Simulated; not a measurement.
A first try at a formation energy from the elements of Li3Sn and its elements, using the program's Python interface.

Script `formation.py`:
```python
# -*- coding: utf-8 -*-
"""Is Li3Sn bound against its elements, after relaxing cells and atoms."""

from collections import Counter
import warnings

import dft as az
from ase import Atoms
import numpy as np


def compute(name, crystal):
    calc = (
        crystal.calculation()
        .functional(az.Functional.PBESOL)
        .basis(550)
        .kpoints(spacing=0.27)
        .occupations("gaussian", width=0.05)
        .stress()
    )
    calc = calc.relax(force_tolerance=0.01, max_steps=30, cell=True)
    return calc.run()


def counts(outcome):
    return Counter(site.symbol for site in outcome.lattice.sites)

def formation_energy(outcome, mu):
    n = counts(outcome)
    return (outcome.report["energy_sigma0_ev"] - sum(k * mu[element] for element, k in n.items())) / sum(n.values())


def volume_per_atom(outcome):
    return abs(np.linalg.det(outcome.lattice.cell_ang)) / len(outcome.lattice.sites)


def main():
    warnings.simplefilter("ignore", az.DeckWarning)

    phases = {}
    li3sn = (
        az.Lattice.fcc(6.543744)
        .space_group(225)
        .atom("Li", (0.25, 0.75, 0.75))
        .atom("Li", (0.5, 0.0, 0.0))
        .atom("Sn", (0.0, 0.0, 0.0))
        .primitive()
    )
    phases["Li3Sn"] = li3sn
    li = (
        az.Lattice.of((-1.75465, 1.75465, 1.75465), (1.75465, -1.75465, 1.75465), (1.75465, 1.75465, -1.75465))
        .atom("Li", (0.0, 0.0, 0.0))
    )
    phases["Li"] = li
    atoms = Atoms(
        ["Sn", "Sn"],
        scaled_positions=[
            (0.0, 0.0, 0.0),
            (0.25, 0.25, 0.25),
        ],
        cell=[
            (0.0, 3.233343, 3.233343),
            (3.233343, 0.0, 3.233343),
            (3.233343, 3.233343, 0.0),
        ],
        pbc=True,
    )
    sn = az.Crystal.from_ase(atoms)
    phases["Sn"] = sn

    done = {}
    for name, crystal in phases.items():
        done[name] = compute(name, crystal)
        print(f"{name}: {done[name].report['energy_sigma0_ev']:.4f} eV, {len(done[name].lattice.sites)} atoms")

    # energy of one atom in its reference phase
    references = {"Li": "Li", "Sn": "Sn"}
    mu = {element: done[name].report["energy_sigma0_ev"] for element, name in references.items()}

    target = done["Li3Sn"]
    heat = formation_energy(target, mu)
    for element, value in mu.items():
        print(f"mu({element}) = {value:.4f} eV from {references[element]}, {volume_per_atom(done[references[element]]):.2f} A^3/atom")
    print(f"formation energy of Li3Sn: {heat:.4f} eV/atom = {96.4853 * heat:.1f} kJ/mol of atoms")


if __name__ == "__main__":
    main()
```

Output of `python formation.py`:
```text
Li3Sn: -6560.3807 eV, 4 atoms
Li: -202.9898 eV, 1 atoms
Sn: -11899.4913 eV, 2 atoms
mu(Li) = -202.9898 eV from Li, 20.24 A^3/atom
mu(Sn) = -11899.4913 eV from Sn, 34.96 A^3/atom
formation energy of Li3Sn: 1487.0200 eV/atom = 143475.6 kJ/mol of atoms
```

The script ran to its end, but the result can't be trusted. Why?

The fault: the references' energies are taken per cell, not per atom. Mended:

```diff
--- before
+++ after
@@ -77,3 +77,3 @@
     references = {"Li": "Li", "Sn": "Sn"}
-    mu = {element: done[name].report["energy_sigma0_ev"] for element, name in references.items()}
+    mu = {element: done[name].report["energy_sigma0_ev"] / len(done[name].lattice.sites) for element, name in references.items()}
```

After the fix:

```console
$ python formation.py
Li3Sn: -6560.3807 eV, 4 atoms
Li: -202.9898 eV, 1 atoms
Sn: -11899.4913 eV, 2 atoms
mu(Li) = -202.9898 eV from Li, 20.24 A^3/atom
mu(Sn) = -5949.7456 eV from Sn, 34.96 A^3/atom
formation energy of Li3Sn: -0.4164 eV/atom = -40.2 kJ/mol of atoms
```

Caveats:
- Absolute energies stand on the zero of these potentials, so only differences at equal settings mean something.
- The cells come from databases of deposited and of computed structures, and not all need be stable phases.
- The compound is the structure given, not necessarily its lowest; energies are at zero temperature, with no correction for gases. A semilocal functional's error on such energies is often 0.05 to 0.1 eV an atom, and 0.1 to 0.3 eV against gases such as O2 or F2.
- Run time: 12 s on 1 thread of Intel(R) Xeon(R) Platinum 8488C (Sapphire Rapids), on a shared host, peak memory 0.48 GiB.

(A comment or docstring line of the script was reworded after the run, the code is as it ran; lines on the test bed's own set-up are left out of the output.)
